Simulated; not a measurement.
# BiPO4: a trial structure relaxed, part 3 of 4

Aim: relax BiPO4 from this start, structure reported for this formula (P2_1/m, No. 11), and see where it ends.

DFT PBE, scalar-relativistic, plane waves, PAW.

## 4. Full relaxation

File input.yaml:

```yaml
crystal:
  lattice:
    - [4.8060159188, 0.0, 0.0]
    - [0.0, 7.2303897623, 0.0]
    - [-0.598321411, 0.0, 4.8731582314]
  atoms:
    - { symbol: Bi, position: [0.1486189698, 0.75, 0.1456078045] }
    - { symbol: Bi, position: [0.8513810302, 0.25, 0.8543921955] }
    - { symbol: P, position: [0.3149265752, 0.25, 0.3650738654] }
    - { symbol: P, position: [0.6850734248, 0.75, 0.6349261346] }
    - { symbol: O, position: [0.2511253891, 0.25, 0.6697571742] }
    - { symbol: O, position: [0.7488746109, 0.75, 0.3302428258] }
    - { symbol: O, position: [0.3622541739, 0.75, 0.620638593] }
    - { symbol: O, position: [0.6377458261, 0.25, 0.379361407] }
    - { symbol: O, position: [0.1780436063, 0.4184256524, 0.2008817473] }
    - { symbol: O, position: [0.8219563937, 0.9184256524, 0.7991182527] }
    - { symbol: O, position: [0.8219563937, 0.5815743476, 0.7991182527] }
    - { symbol: O, position: [0.1780436063, 0.0815743476, 0.2008817473] }
basis:
  ecutwfc: 420
kpoints:
  mp_grid: { grid: [6, 4, 6] }
hamiltonian:
  xc: pbe
scf:
  occupations: { method: gaussian, width: 0.02 }
output:
  forces: true
  stress: true
  eigenvalues: true
  write_density: true
  write_potential: true
  elf: true
  volumetric_format: npy
relax:
  adjacent_minimum: "off"
  f_tol: 0.01
  max_steps: 80
  cell: { stress_tol: 0.05 }
```

Started as:

```
> dft run input.yaml --threads 1 --pin off --max-ram 2560MiB --backend cpu --events-out ev --progress --plain --runs-dir out
```

The program printed:

```text
Warning: RAYON_NUM_THREADS=1 ignored (pool sized by the plan → 1); use --threads N
Engine: dft, aarch64-unknown-linux-gnu
Pseudopotentials: kind: paw
Pseudopotential: Bi, paw, valence charge 15, recommended cutoff 420 eV (normal), Bi.paw
Pseudopotential: P, paw, valence charge 5, recommended cutoff 420 eV (normal), P.paw
Pseudopotential: O, paw, valence charge 6, recommended cutoff 420 eV (normal), O.paw
Functional definition: PBE
  parameter kappa = 0.804
  parameter beta = 0.06672455060314922
  exchange = pbe_x(kappa = kappa, mu = beta*pi^2/3)
  correlation = pbe_c(beta = beta)
Crystal: 12 atoms, lattice volume = 169.339 Å³
Basis set: ecut = 420 eV, 3307 PW (Γ), exchange–correlation on 72×100×72 points (8 copies of the dense FFT grid, shifted against one another)
Bands: 56, of which v1, the nominal top of the filled ones, is band 44 counted from 1 (43 counted from 0)
Symmetry: 4 space group operations
Space group: P21/m (ITA 11), of the structure as read, at distance tolerance 5.5e-5 Å
k-points: 60 of 144
Non-local potential: Bi, projectors of the file, l = 0: 2, l = 1: 2, l = 2: 2, l = 3: 2
Non-local potential: P, projectors of the file, l = 0: 2, l = 1: 2, l = 2: 2
Non-local potential: O, projectors of the file, l = 0: 2, l = 1: 2, l = 2: 1
PAW form: soft (Blöchl's): semilocal exchange-correlation on the pseudo side does not see the compensation charge
PAW one-centre angular grid: Bi, 590 points (default); XC on 64 Gauss nodes
PAW one-centre angular grid: P, 110 points (default); XC on 64 Gauss nodes
PAW one-centre angular grid: O, 110 points (default); XC on 64 Gauss nodes
Initial density: superposition of atomic densities (neutral atoms: chi_scale 0, normalization atom), corrected by the library's trained network
Initial wavefunctions: pseudopotential atomic-orbital guess
Functional: x = pbe(κ = 0.804, μ = 0.2195149727645171), c = pbe(β = 0.06672455060314922)
SCF iter   1: F=—  HF=-30847.276110 eV  |F-HF|=—  |Δ(HF+E_count)|=         —  Δρ=1.65e-3  dr2=1.96e-3  ethr=1.77e-3  ⟨swp⟩=7.9  Hψ=16198  notcnv=0  defer=33
preconditioner: auto → Resta (q_TF=auto, 2.446 Å⁻¹)  ε∞=3.3  [insulator: Δε(μ)=3.839 eV  Ē_g=17.807 eV  σ=0.020 eV  W_gap=1.00  n_scr=36 (ndim 8)  ℏωp=26.8 eV  f_vac=0.101  D(μ)=0.00/eV (n_scr^D=0)  ε∞_Penn≈3.3]
SCF iter   2: F=—  HF=-30847.278676 eV  |F-HF|=—  |Δ(HF+E_count)|=   2.57e-3  Δρ=8.16e-4  dr2=5.28e-4  ethr=2.23e-6  ⟨swp⟩=3.6  Hψ=8009  notcnv=0  defer=359
SCF iter   3: F=—  HF=-30847.279420 eV  |F-HF|=—  |Δ(HF+E_count)|=   7.44e-4  Δρ=3.78e-4  dr2=1.10e-4  ethr=6.00e-7  ⟨swp⟩=2.7  Hψ=5419  notcnv=0  defer=359
SCF iter   4: F=—  HF=-30847.279652 eV  |F-HF|=—  |Δ(HF+E_count)|=   2.32e-4  Δρ=8.42e-5  dr2=1.28e-5  ethr=1.26e-7  ⟨swp⟩=2.0  Hψ=5078  notcnv=0  defer=359
SCF iter   5: F=—  HF=-30847.279714 eV  |F-HF|=—  |Δ(HF+E_count)|=   6.25e-5  Δρ=3.96e-5  dr2=2.50e-6  ethr=1.45e-8  ⟨swp⟩=2.2  Hψ=4999  notcnv=0  defer=359
SCF iter   6: F=—  HF=-30847.279715 eV  |F-HF|=—  |Δ(HF+E_count)|=   6.39e-7  Δρ=2.06e-5  dr2=6.13e-7  ethr=2.84e-9  ⟨swp⟩=2.0  Hψ=4871  notcnv=0  defer=359
SCF iter   7: F=-30847.279715 eV  HF=-30847.279715 eV  |F-HF|=4.18e-8  |Δ(HF+E_count)|=   9.32e-9  Δρ=4.34e-6  dr2=3.27e-8  ethr=1.14e-10  ⟨swp⟩=17.7  Hψ=30813  notcnv=0
SCF 1 converged in 7 iterations: F = -30847.279715 eV  dr2 = 3.27e-8
relax step   1: F+E_penalty+E_count = -30847.27971489 eV  Δ(F+E_penalty+E_count) = +0.000e0 eV  max|allowed force component| = 1.030e-2 eV/Å  Δτ_max = 0.0000 Å  P = +0.084 GPa  Ω = 169.339 Å³  (7 SCF iters, dr2 threshold 1.00e-7 eV, accepted)
Crystal: 12 atoms, lattice volume = 169.756 Å³
Basis set: ecut = 420 eV, 3317 PW (Γ), exchange–correlation on 72×100×72 points (8 copies of the dense FFT grid, shifted against one another)
Initial density: handed on by an earlier stage of this run
Initial wavefunctions: those handed on with the density
iter 1 solved again at ethr=4.04e-7 eV; its pass at ethr=3.10e-3 eV (dr2=3.55e-4 eV) is discarded
SCF iter   1: F=—  HF=-30847.278244 eV  |F-HF|=—  |Δ(HF+E_count)|=         —  Δρ=7.04e-4  dr2=3.54e-4  ethr=4.04e-7  ⟨swp⟩=3.1  Hψ=14959  notcnv=0
preconditioner: auto → Resta (q_TF=auto, 2.445 Å⁻¹)  ε∞=3.3  [insulator: Δε(μ)=3.843 eV  Ē_g=17.801 eV  σ=0.020 eV  W_gap=1.00  n_scr=36 (ndim 8)  ℏωp=26.7 eV  f_vac=0.102  D(μ)=0.00/eV (n_scr^D=0)  ε∞_Penn≈3.3]
SCF iter   2: F=—  HF=-30847.278205 eV  |F-HF|=—  |Δ(HF+E_count)|=   3.97e-5  Δρ=3.73e-4  dr2=9.04e-5  ethr=4.02e-7  ⟨swp⟩=2.1  Hψ=5861  notcnv=0
SCF iter   3: F=—  HF=-30847.278262 eV  |F-HF|=—  |Δ(HF+E_count)|=   5.77e-5  Δρ=1.05e-4  dr2=1.42e-5  ethr=1.03e-7  ⟨swp⟩=2.7  Hψ=5764  notcnv=0
SCF iter   4: F=—  HF=-30847.278254 eV  |F-HF|=—  |Δ(HF+E_count)|=   8.13e-6  Δρ=2.51e-5  dr2=7.91e-7  ethr=1.61e-8  ⟨swp⟩=2.0  Hψ=5342  notcnv=0
SCF iter   5: F=—  HF=-30847.278255 eV  |F-HF|=—  |Δ(HF+E_count)|=   3.52e-7  Δρ=1.05e-5  dr2=1.44e-7  ethr=8.98e-10  ⟨swp⟩=2.0  Hψ=4835  notcnv=0
SCF iter   6: F=-30847.278255 eV  HF=-30847.278255 eV  |F-HF|=3.82e-9  |Δ(HF+E_count)|=   6.21e-8  Δρ=4.45e-6  dr2=3.01e-8  ethr=5.07e-11  ⟨swp⟩=14.4  Hψ=27541  notcnv=0
SCF 2 converged in 6 iterations: F = -30847.278255 eV  dr2 = 3.01e-8
relax step   2: F+E_penalty+E_count = -30847.27825467 eV  Δ(F+E_penalty+E_count) = +1.460e-3 eV  max|allowed force component| = 1.469e-2 eV/Å  Δτ_max = 0.0045 Å  P = -0.066 GPa  Ω = 169.756 Å³  energy of the carried Pulay correction = -1.508e-3 eV  (6 SCF iters, dr2 threshold 4.47e-8 eV, accepted)
Crystal: 12 atoms, lattice volume = 169.591 Å³
Basis set: ecut = 420 eV, 3313 PW (Γ), exchange–correlation on 72×100×72 points (8 copies of the dense FFT grid, shifted against one another)
iter 1 solved again at ethr=5.63e-8 eV; its pass at ethr=3.10e-3 eV (dr2=4.95e-5 eV) is discarded
SCF iter   1: F=—  HF=-30847.278868 eV  |F-HF|=—  |Δ(HF+E_count)|=         —  Δρ=2.41e-4  dr2=4.85e-5  ethr=5.63e-8  ⟨swp⟩=3.0  Hψ=13505  notcnv=0
preconditioner: auto → Resta (q_TF=auto, 2.446 Å⁻¹)  ε∞=3.3  [insulator: Δε(μ)=3.844 eV  Ē_g=17.806 eV  σ=0.020 eV  W_gap=1.00  n_scr=36 (ndim 8)  ℏωp=26.7 eV  f_vac=0.101  D(μ)=0.00/eV (n_scr^D=0)  ε∞_Penn≈3.3]
SCF iter   2: F=—  HF=-30847.278917 eV  |F-HF|=—  |Δ(HF+E_count)|=   4.95e-5  Δρ=1.25e-4  dr2=1.10e-5  ethr=5.51e-8  ⟨swp⟩=2.5  Hψ=6049  notcnv=0
SCF iter   3: F=—  HF=-30847.278911 eV  |F-HF|=—  |Δ(HF+E_count)|=   6.84e-6  Δρ=3.98e-5  dr2=2.01e-6  ethr=1.25e-8  ⟨swp⟩=2.4  Hψ=5833  notcnv=0
SCF iter   4: F=—  HF=-30847.278910 eV  |F-HF|=—  |Δ(HF+E_count)|=   2.98e-7  Δρ=1.07e-5  dr2=1.54e-7  ethr=2.28e-9  ⟨swp⟩=2.0  Hψ=5396  notcnv=0
SCF iter   5: F=—  HF=-30847.278910 eV  |F-HF|=—  |Δ(HF+E_count)|=   3.83e-8  Δρ=4.04e-6  dr2=2.17e-8  ethr=1.75e-10  ⟨swp⟩=2.0  Hψ=4863  notcnv=0
SCF iter   6: F=-30847.278910 eV  HF=-30847.278910 eV  |F-HF|=2.10e-9  |Δ(HF+E_count)|=   7.59e-9  Δρ=1.59e-6  dr2=4.08e-9  ethr=1.72e-11  ⟨swp⟩=13.3  Hψ=25350  notcnv=0
SCF 3 converged in 6 iterations: F = -30847.278910 eV  dr2 = 4.08e-9
relax step   3: F+E_penalty+E_count = -30847.27891034 eV  Δ(F+E_penalty+E_count) = -6.557e-4 eV  max|allowed force component| = 6.284e-3 eV/Å  Δτ_max = 0.0015 Å  P = -0.004 GPa  Ω = 169.591 Å³  energy of the carried Pulay correction = -9.109e-4 eV  (6 SCF iters, dr2 threshold 1.52e-8 eV, accepted)
Initial wavefunctions: pseudopotential atomic-orbital guess (no wavefunctions were taken with the density)
iter 1 solved again at ethr=6.80e-7 eV; its pass at ethr=3.10e-3 eV (dr2=5.98e-4 eV) is discarded
SCF iter   1: F=—  HF=-30847.279710 eV  |F-HF|=—  |Δ(HF+E_count)|=         —  Δρ=3.62e-5  dr2=8.06e-8  ethr=6.80e-7  ⟨swp⟩=4.1  Hψ=26502  notcnv=0
eigensolver tolerance schedule: the retry pair's looser diagonalisation over-reported the residual by 7420.88 of it (diagonalisation noise at an unbounded share of the residual, at the tolerance the schedule requests for it); recorded, not acted on — ethr = c·dr2/N_el stays at c = 1.0e-1
SCF iter   2: F=—  HF=-30847.279799 eV  |F-HF|=—  |Δ(HF+E_count)|=   8.85e-5  Δρ=1.83e-5  dr2=2.19e-8  ethr=9.16e-11  ⟨swp⟩=4.1  Hψ=9415  notcnv=0
SCF iter   3: F=—  HF=-30847.279812 eV  |F-HF|=—  |Δ(HF+E_count)|=   1.35e-5  Δρ=2.86e-6  dr2=4.80e-9  ethr=2.49e-11  ⟨swp⟩=2.0  Hψ=5896  notcnv=0
SCF iter   4: F=—  HF=-30847.279812 eV  |F-HF|=—  |Δ(HF+E_count)|=   1.51e-7  Δρ=9.86e-7  dr2=3.81e-10  ethr=5.45e-12  ⟨swp⟩=2.1  Hψ=5529  notcnv=0
SCF iter   5: F=-30847.279812 eV  HF=-30847.279812 eV  |F-HF|=2.95e-10  |Δ(HF+E_count)|=   2.41e-8  Δρ=3.34e-7  dr2=8.96e-11  ethr=1.00e-12  ⟨swp⟩=8.9  Hψ=19318  notcnv=0
SCF 4 converged in 5 iterations: F = -30847.279812 eV  dr2 = 8.96e-11
relax step   4: F+E_penalty+E_count = -30847.27981234 eV  Δ(F+E_penalty+E_count) = -9.020e-4 eV  max|allowed force component| = 6.312e-3 eV/Å  Δτ_max = 0.0000 Å  P = +0.006 GPa  Ω = 169.591 Å³  stress off target by 3.24e-2 GPa  SCF on the basis re-selected at this cell (its energy is not comparable with the rows above)  (5 SCF iters)
basis re-selected at this cell: Δ(F+E_penalty+E_count) = -9.020e-4 eV, ΔP = +0.010 GPa vs the last step (what re-selecting the basis moved, of the pressure what is left beyond the Pulay correction that the steps carried, after the strain that the cell walked since its last selection, with what the two solves' SCF thresholds leave and, on support functions, any second-order correction that the steps lacked; it is no measure of the basis error at this ecutwfc). This SCF's stress stands 3.24e-2 GPa from its target on what of the cell is left free (relax.cell.stress_tol is 5.00e-2 GPa) and its largest allowed force component is 6.31e-3 eV/Å (relax.f_tol is 1.00e-2 eV/Å): within both
SCF converged after 5 iterations
Free energy (F): -30847.279812 eV
Harris-Foulkes:  -30847.279812 eV  (|F-HF|=2.95e-10)
Internal energy: -30847.279812 eV  (E = F + TS)
E sigma→0 (E₀):  -30847.279812 eV
Fermi energy:    7.809543 eV
--- Per-component energies (eV) ---
  E_band       = -391.732462
  E_kinetic    = 2170.259903
  E_local      = -6539.956645  (includes V_loc(G=0)·N_el)
  E_nonlocal   = 1574.739821
  E_hartree    = 2225.772928
  E_xc         = -1023.334819
  E_vxc        = -1172.090632  (∫ρ·V_xc dr)
  E_paw        = -23730.803169  (= ΣΔE_a)
  E_vpaw       = -876.249492  (= ΣTr[D̂ρ^β])
  E_aug_tail   = 0.018843  (compensation charges beyond the density's cutoff)
  E_ewald      = -5523.976672
  E_smearing   = -0.000000  (= −TS)
  E_closure    = -0.000000  (closes the sum)
  Σ components = -30847.279812   (vs F -30847.279812, Δ=0.00e0)
--- Forces (eV/Å), atoms counted from 1 ---
  atom   1  Bi    -0.00263208     0.00000000     0.00479102
  atom   2  Bi     0.00263208     0.00000000    -0.00479102
  atom   3  P      0.00034746     0.00000000     0.00021003
  atom   4  P     -0.00034746    -0.00000000    -0.00021003
  atom   5  O     -0.00631247     0.00000000     0.00531336
  atom   6  O      0.00631247    -0.00000000    -0.00531336
  atom   7  O     -0.00521095    -0.00000000    -0.00346746
  atom   8  O      0.00521095     0.00000000     0.00346746
  atom   9  O     -0.00186289    -0.00042964    -0.00133841
  atom  10  O      0.00186289    -0.00042964     0.00133841
  atom  11  O      0.00186289     0.00042964     0.00133841
  atom  12  O     -0.00186289     0.00042964    -0.00133841
  max |Σ_I F_I| component: 1.73e-18 eV/Å
--- Stress (GPa, compression-positive) ---
        0.015161      -0.000000      -0.025442
       -0.000000       0.006733      -0.000000
       -0.025440      -0.000000      -0.005002
  P = ⅓ Tr σ = 0.0056 GPa (0.056 kbar)
--- Band table (eV; the first three rows and the last of 60) ---
  k-point 0: bands = ["-16.0505", "-16.0302", "-15.9916", "-15.9340", "-15.9025", "-15.9019", "-15.8983", "-15.8913", "-15.8890", "-15.8823", "-14.5239", "-14.1071", "-11.9684", "-11.8316", "-11.7695", "-11.5444", "-11.5289", "-11.4631", "-4.5273", "-3.8673", "-1.0285", "0.2349", "0.2505", "0.6681", "0.6977", "1.1036", "1.3287", "1.7439", "2.4551", "2.5997", "3.1670", "3.2438", "3.6062", "3.6134", "3.7180", "4.0179", "4.0593", "4.3385", "4.4177", "4.5690", "4.9475", "4.9569", "5.0163", "5.3613", "10.8318", "11.2721", "11.7854", "11.9093", "11.9391", "12.4505", "13.2865", "14.9013", "15.2257", "15.9185", "16.1443", "16.3390"]
  k-point 1: bands = ["-16.0552", "-16.0199", "-15.9956", "-15.9320", "-15.9025", "-15.9021", "-15.8971", "-15.8895", "-15.8894", "-15.8823", "-14.4753", "-14.1005", "-12.1139", "-11.8481", "-11.7595", "-11.5189", "-11.5067", "-11.4699", "-4.4238", "-3.7234", "-1.1582", "0.1631", "0.2352", "0.5312", "0.7368", "0.8814", "1.3602", "1.4953", "2.4462", "2.4943", "3.0275", "3.6552", "3.7263", "3.7716", "3.8934", "4.0037", "4.0898", "4.3662", "4.5111", "4.5246", "4.9447", "5.0365", "5.1253", "5.3584", "10.7862", "11.1941", "11.5198", "11.6348", "11.8291", "12.3902", "13.8103", "15.0939", "15.2094", "15.6287", "16.1087", "16.3080"]
  k-point 2: bands = ["-16.0629", "-16.0054", "-15.9989", "-15.9293", "-15.9027", "-15.9025", "-15.8946", "-15.8904", "-15.8850", "-15.8824", "-14.3554", "-14.1015", "-12.3375", "-11.9315", "-11.7379", "-11.4909", "-11.4852", "-11.4619", "-4.1746", "-3.4408", "-1.3837", "-0.3441", "0.0407", "0.5738", "0.7823", "0.9551", "1.1492", "1.3629", "2.3244", "2.4216", "2.8537", "3.7571", "3.8443", "3.8544", "4.0267", "4.0402", "4.0512", "4.3443", "4.6564", "5.0412", "5.1254", "5.3200", "5.3570", "5.4512", "10.2011", "10.7013", "11.3315", "11.4152", "12.0083", "12.2706", "14.5949", "15.1479", "15.1546", "15.6289", "15.8146", "16.0104"]
  k-point 59: bands = ["-16.0633", "-16.0633", "-15.9751", "-15.9751", "-15.8929", "-15.8929", "-15.8878", "-15.8878", "-15.8793", "-15.8793", "-14.0112", "-14.0112", "-12.2126", "-12.2126", "-11.7768", "-11.7768", "-11.5155", "-11.5155", "-3.7559", "-3.7559", "-1.6337", "-1.6337", "0.7668", "0.7668", "1.0858", "1.0858", "1.8008", "1.8008", "2.4691", "2.4691", "2.6418", "2.6418", "3.6553", "3.6553", "3.6758", "3.6758", "4.8309", "4.8309", "5.0998", "5.0998", "5.4372", "5.4372", "5.6130", "5.6130", "10.6827", "10.6827", "10.9427", "10.9427", "11.7410", "11.7410", "14.9717", "14.9717", "15.4132", "15.4132", "15.8369", "15.8369"]
--- Relaxed structure (3 steps of the walk, 3 accepted, 1 SCFs on fresh bases) ---
  F+E_penalty+E_count = -30847.27981234 eV   max|allowed force component| = 6.312e-3 eV/Å   (the final SCF, on the basis selected at the relaxed cell)
  cell:  # Å, volume = 169.5906 Å³
    - [4.8082137969684675, 0.0, -0.002243189900998362]
    - [0.0, 7.232550547301311, 0.0]
    - [-0.6008695625468358, 0.0, 4.876986269901225]
  atoms:
    - { symbol: Bi, position: [0.14876735001977495, 0.7499999999999999, 0.1458620112781917] }
    - { symbol: Bi, position: [0.851232649980225, 0.24999999999999997, 0.8541379887218082] }
    - { symbol: P, position: [0.3143806437730785, 0.24999999999999997, 0.3651074433967844] }
    - { symbol: P, position: [0.6856193562269213, 0.7499999999999999, 0.6348925566032155] }
    - { symbol: O, position: [0.25063907752992387, 0.24999999999999997, 0.6695115580452852] }
    - { symbol: O, position: [0.749360922470076, 0.7499999999999999, 0.3304884419547147] }
    - { symbol: O, position: [0.36289030844542786, 0.7499999999999999, 0.6204520977147937] }
    - { symbol: O, position: [0.6371096915545721, 0.24999999999999997, 0.3795479022852062] }
    - { symbol: O, position: [0.17749202289031496, 0.41836549386157845, 0.2009430866305343] }
    - { symbol: O, position: [0.822507977109685, 0.9183654938615784, 0.7990569133694656] }
    - { symbol: O, position: [0.822507977109685, 0.5816345061384214, 0.7990569133694656] }
    - { symbol: O, position: [0.17749202289031496, 0.08163450613842149, 0.2009430866305343] }
```

Wall time 2.4 min (1 thread of Arm Neoverse V2, shared host); peak memory 0.68 GiB.

Step by step:

```
step  energy from step 1 (eV/cell)  largest force component (eV/Å)  pressure (GPa)  volume (Å³)
   1                        0.0000                          0.0103            0.08       169.34
   2                        0.0015                          0.0147           -0.07       169.76
   3                        0.0008                          0.0063            0.00       169.59
   4                       -0.0001                          0.0063            0.01       169.59
```

Step 1 is the start. Step 4 repeats the geometry before it on a plane-wave basis chosen anew for that cell, so its energy need not be comparable with the rows above.

|  | before | after | change |
| --- | --- | --- | --- |
| a (Å) | 4.806 | 4.808 | 0.0 % |
| b (Å) | 7.230 | 7.233 | 0.0 % |
| c (Å) | 4.910 | 4.914 | +0.1 % |
| β (°) | 97.00 | 97.05 | +0.1 % |
| volume (Å³/atom) | 14.11 | 14.13 | +0.1 % |
| shortest distance (Å) | 1.544 | 1.545 | 0.0 % |
| space group (0.01 Å) | P2_1/m | P2_1/m | same |

The run keeps the 4 symmetry operations of the start, so it could not have lowered the symmetry.

Density in a lattice plane of the grid's cell (edges 4.81 and 4.91 Å, at 0.250 of the third edge), which holds Bi and P and O.

Values in e/Å³, 12 rows by 12 columns:
```
2.17 0.36 0.13 0.12 0.10 0.06 0.06 0.17 0.81 3.70 6.28 5.68
2.23 0.44 0.43 0.69 0.54 0.22 0.11 0.24 1.24 4.89 7.60 6.28
0.89 0.61 1.95 4.15 2.69 0.61 0.16 0.20 0.78 3.09 4.71 3.41
0.36 0.83 4.07 7.23 4.21 0.78 0.18 0.16 0.34 0.73 1.00 0.61
0.17 0.59 2.45 4.09 2.18 0.59 0.25 0.31 0.43 0.38 0.25 0.15
0.09 0.28 0.86 1.43 1.02 0.62 0.72 1.49 2.07 0.97 0.25 0.08
0.06 0.19 0.51 0.47 0.24 0.76 1.88 4.92 6.21 2.28 0.35 0.07
0.07 0.23 0.51 0.29 0.14 0.82 2.02 5.01 5.67 1.76 0.27 0.06
0.10 0.26 0.56 0.62 0.47 0.56 0.81 1.49 1.41 0.50 0.13 0.06
0.13 0.23 0.37 0.41 0.30 0.20 0.20 0.26 0.24 0.15 0.11 0.11
0.26 0.20 0.19 0.16 0.10 0.06 0.06 0.08 0.13 0.23 0.37 0.38
0.76 0.24 0.11 0.07 0.04 0.03 0.04 0.09 0.31 0.99 2.31 2.18
```
Columns run along the first of these edges and rows up along the second, over one cell in 12 and 12 even steps from the bottom left corner. Atoms in the plane (fractional): Bi at (0.85, 0.85), P at (0.31, 0.37), O at (0.25, 0.67), O at (0.64, 0.38).

ELF in the same plane.

Ten even steps from '0' (0.00) to '9' (0.85):
```
542100000000013566532234
442111233320014565311113
442236788752113564213312
432489999974113555210113
324899899985112455432334
237997569985101234544443
258985358874101122333332
258987778852112332221111
146889999742246777532100
024689997534678999974100
012466532147888789996200
012331000049985458997300
012331000159986469996200
012332000158988899984100
012333221256789999852000
011223433334568886410000
011112222222234432111111
111111111100111111233332
311000000000000134455554
431000000000002455655555
```
Columns run along the first of these edges and rows up along the second, over one cell in 24 and 20 even steps from the bottom left corner. Atoms in the plane (fractional): Bi at (0.85, 0.85), P at (0.31, 0.37), O at (0.25, 0.67), O at (0.64, 0.38).

Both are smooth fields of the valence electrons: close to the nuclei they are not physical.

Maxima of ELF outside the ion cores: 0.87 beside O, off the lines to its neighbours, 0.6 Å from O; 0.84 on the O–P line, 0.8 Å from O.

[end of part 3 of 4]
